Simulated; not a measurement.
# YB4: a trial structure relaxed, part 2 of 2

Aim: relax YB4 from this start, structure listed in a database for this formula (P4/mbm, No. 127), and see where it ends.

DFT PBE, scalar-relativistic, plane waves, PAW.

**4. The same system, input altered**

input.yaml reads:

```yaml
crystal:
  lattice:
    - [7.1032456786, 0.0, 0.0]
    - [0.0, 7.1032456786, 0.0]
    - [0.0, 0.0, 4.020900431]
  atoms:
    - { symbol: "Y", position: [0.6823364243, 0.1823364243, 0.0] }
    - { symbol: "Y", position: [0.8176635757, 0.6823364243, 0.0] }
    - { symbol: "Y", position: [0.1823364243, 0.3176635757, 0.0] }
    - { symbol: "Y", position: [0.3176635757, 0.8176635757, 0.0] }
    - { symbol: B, position: [0.4614018372, 0.3238897439, 0.5] }
    - { symbol: B, position: [0.5385981628, 0.6761102561, 0.5] }
    - { symbol: B, position: [0.3238897439, 0.5385981628, 0.5] }
    - { symbol: B, position: [0.6761102561, 0.4614018372, 0.5] }
    - { symbol: B, position: [0.0, 0.0, 0.2030759532] }
    - { symbol: B, position: [0.5, 0.5, 0.7969240468] }
    - { symbol: B, position: [0.0, 0.0, 0.7969240468] }
    - { symbol: B, position: [0.5, 0.5, 0.2030759532] }
    - { symbol: B, position: [0.0870089441, 0.5870089441, 0.5] }
    - { symbol: B, position: [0.4129910559, 0.0870089441, 0.5] }
    - { symbol: B, position: [0.5870089441, 0.9129910559, 0.5] }
    - { symbol: B, position: [0.9129910559, 0.4129910559, 0.5] }
    - { symbol: B, position: [0.1761102561, 0.0385981628, 0.5] }
    - { symbol: B, position: [0.9614018372, 0.1761102561, 0.5] }
    - { symbol: B, position: [0.0385981628, 0.8238897439, 0.5] }
    - { symbol: B, position: [0.8238897439, 0.9614018372, 0.5] }
basis:
  ecutwfc: 420
kpoints:
  mp_grid: { grid: [6, 6, 10] }
hamiltonian:
  xc: pbe
scf:
  occupations: { method: gaussian, width: 0.1 }
  mixing: { algorithm: broyden, beta: 0.2, ndim: 2 }
output:
  forces: true
  eigenvalues: true
  stress: true
total_charge: -1
```

Run with:

```sh
$ dft run input.yaml --threads 1 --pin off --max-ram 2560MiB --backend cpu --events-out ev --progress --plain --runs-dir out
```

The program printed, cut to the lines that bear on the results:

```text
Warning: RAYON_NUM_THREADS=1 ignored (pool sized by the plan → 1); use --threads N
[...]
Pseudopotentials: kind: paw
Pseudopotential: Y, paw, valence charge 11, recommended cutoff 420 eV (normal), Y.paw
Pseudopotential: B, paw, valence charge 3, recommended cutoff 420 eV (normal), B.paw
Functional definition: PBE
[...]
Crystal: 20 atoms, lattice volume = 202.879 Å³
Basis set: ecut = 420 eV, 3969 PW (Γ), exchange–correlation on 96×96×54 points (8 copies of the dense FFT grid, shifted against one another)
Bands: 67, of which v1, the nominal top of the filled ones, is band 47 counted from 1 (46 counted from 0)
Symmetry: 16 space group operations
Space group: P4/mbm (ITA 127), of the structure as read, at distance tolerance 5.9e-5 Å
k-points: 60 of 360
[...]
SCF iter   1: F=—  HF=-17889.201541 eV  |F-HF|=—  |Δ(HF+E_count)|=         —  Δρ=1.02e-2  dr2=3.08e-1  ethr=1.77e-3  ⟨swp⟩=6.1  Hψ=17339  notcnv=0  defer=131
[...]
Free energy (F): -17889.081746 eV
[...]
E sigma→0 (E₀):  -17889.075265 eV
Entropy (-TS):   -0.012960 eV (-0.648 meV/atom)
Fermi energy:    12.429551 eV
[...]
--- Forces (eV/Å), atoms counted from 1 ---
  atom   1  Y      0.01366206     0.01366206    -0.00000000
  atom   2  Y     -0.01366206     0.01366206     0.00000000
  atom   3  Y      0.01366206    -0.01366206    -0.00000000
  atom   4  Y     -0.01366206    -0.01366206     0.00000000
  atom   5  B      0.02571840    -0.02938189    -0.00000000
  atom   6  B     -0.02571840     0.02938189     0.00000000
  atom   7  B     -0.02938189    -0.02571840     0.00000000
  atom   8  B      0.02938189     0.02571840    -0.00000000
[...]
--- Stress (GPa, compression-positive) ---
       -6.817548       0.000000      -0.000000
        0.000000      -6.817548      -0.000000
       -0.000000      -0.000000      -5.700885
  P = ⅓ Tr σ = -6.4453 GPa (-64.453 kbar)
--- Band table (eV; the first three rows and the last of 60) ---
[...]
```

It took 91 s on 1 thread of Arm Neoverse V1, shared host; peak memory 0.79 GiB.

**5. Can this result be trusted?**

The program finished normally. Convergence says nothing about whether the input makes sense.

The suspect setting: total_charge is -1. With this charge the calculation describes a differently charged system.

To undo it: delete total_charge (the default then holds).

```
    run     ending   energy change  pressure (GPa)  gap (eV)  force (eV/Å)  cycles     time
 step 3  converged               -             0.0      0.00          0.00       -  4.7 min
altered  converged  not comparable            -6.4      0.00          0.20      12     91 s
```

After a change of charge the difference of the totals has no physical meaning; the pressure goes from 0.0 to -6.4 GPa and the largest force goes from 0.00 to 0.20 eV/Å. A charged periodic cell is neutralised by a uniform background, so its energy and pressure also depend on the cell's size.

**6. Results**

What follows sums up all 2 parts.

Formation energies count from the elements, computed with the same settings in runs not shown here.

| quantity | value |
| --- | --- |
| cell | a = 7.103 Å, b = 7.103 Å, c = 4.021 Å, α = 90.00°, β = 90.00°, γ = 90.00° |
| space group | P4/mbm (No. 127) |
| volume | 10.14 Å³/atom |
| gap on the mesh | none (metal) |
| formation energy from the elements | -0.600 eV/atom |

What this shows: The space group stayed P4/mbm, and from the first guess the volume stayed at 10.14 Å³/atom. With -0.60 eV/atom it lies under the elements, which doesn't yet make it stable against other compounds of them.
